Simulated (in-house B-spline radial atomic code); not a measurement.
**Am⁵¹⁺: Hartree-Fock with and without relativity**

Aim: what relativity does to the energy, levels and radii of Am⁵¹⁺.

The numbers are computed with in-house B-spline radial atomic code version 1 (Hartree-Fock averaged over the configuration, non-relativistic (point nucleus) and Dirac-Coulomb (finite nucleus); spherical all-electron atom at the radial basis limit), except any that are marked as measured or tabulated.

### 1 Starting point

```
element       : americium (Z = 95)
charge        : +51
electrons     : 44
configuration : [Kr] 4d8
nucleus       : point (non-relativistic run); Fermi, rms radius 5.905 fm (Dirac runs)
```

Outer shells as boxes (Hund's rule):

[Kr] 4d8
```
[Kr] core
4d [↑↓][↑↓][↑↓][↑ ][↑ ]
```

The boxes draw the filling by Hund's rule, which heavy ions in jj coupling don't follow; these runs average over all states of the configuration.

### 2 Non-relativistic run

Settings of the run:

```ini
Z = 95
electrons = 44.0
configuration = [Kr] 4d8
hamiltonian = nr
method = hf
spin_polarised = False
```

### 3 Dirac-Coulomb run

Settings of the run:

```ini
Z = 95
electrons = 44.0
configuration = [Kr] 4d8
hamiltonian = dirac
method = hf
spin_polarised = False
nucleus = fermi
rms_radius = 5.9048
mass_number = 243
atomic_mass = 243.061379889
speed_of_light = 137.035999084
```

### 4 Dirac-Coulomb run in the lowest jj configuration, 1s2 2s2 2p6 3s2 3p6 3d10 4s2 4p6 4d-4 4d+4

In configurations, a minus sign after the shell means j = l − 1/2 and a plus sign j = l + 1/2; the count of electrons follows.

Changes to the settings of step 3:

```diff
@@ -2,3 +2,3 @@
 electrons = 44.0
-configuration = [Kr] 4d8
+configuration = 1s2 2s2 2p6 3s2 3p6 3d10 4s2 4p6 4d-4 4d+4
 hamiltonian = dirac
```

Q: How much does each shell's level and mean radius change with the Dirac Hamiltonian, and the total energy?

As calculated:

Levels and radii; the Dirac values are averaged over j with the occupations as weights.

| shell | ε non-rel. (eV) | ε Dirac (eV) | <r> non-rel. (bohr) | <r> Dirac (bohr) | change of <r> (%) |
| --- | --- | --- | --- | --- | --- |
| 1s | -110618.6 | -128466.1 | 0.01591 | 0.01302 | -18.21 |
| 2s | -21578.8 | -26556.0 | 0.06647 | 0.05376 | -19.12 |
| 2p | -20959.9 | -22700.5 | 0.05609 | 0.05045 | -10.05 |
| 3s | -7371.10 | -8707.60 | 0.1628 | 0.1389 | -14.69 |
| 3p | -7073.91 | -7605.42 | 0.1543 | 0.1424 | -7.73 |
| 3d | -6531.42 | -6527.05 | 0.1336 | 0.1310 | -1.91 |
| 4s | -3432.86 | -3885.58 | 0.3214 | 0.2848 | -11.39 |
| 4p | -3289.89 | -3479.47 | 0.3173 | 0.2988 | -5.85 |
| 4d | -3038.65 | -3055.00 | 0.3049 | 0.3007 | -1.39 |

The total energy moves by -2778.85 hartree, or -11 %, between the two Hamiltonians (nuclear size included). First-order perturbation theory (mass-velocity plus Darwin) gives -2098.73 hartree, which is 76 % of the full shift. 2s shrinks most on the average over j, by -19.12 %. Spin-orbit coupling splits the 4d level by 67.298 eV and the 2p level by 4499.87 eV. The lowest jj configuration lies 53.423 eV below the average over the whole configuration. Breit terms add 40.2 hartree and QED terms 29.3 hartree.

Timing: 3 timed runs behind this took 0.07 to 0.81 s of wall time each, on one thread (processor not recorded).
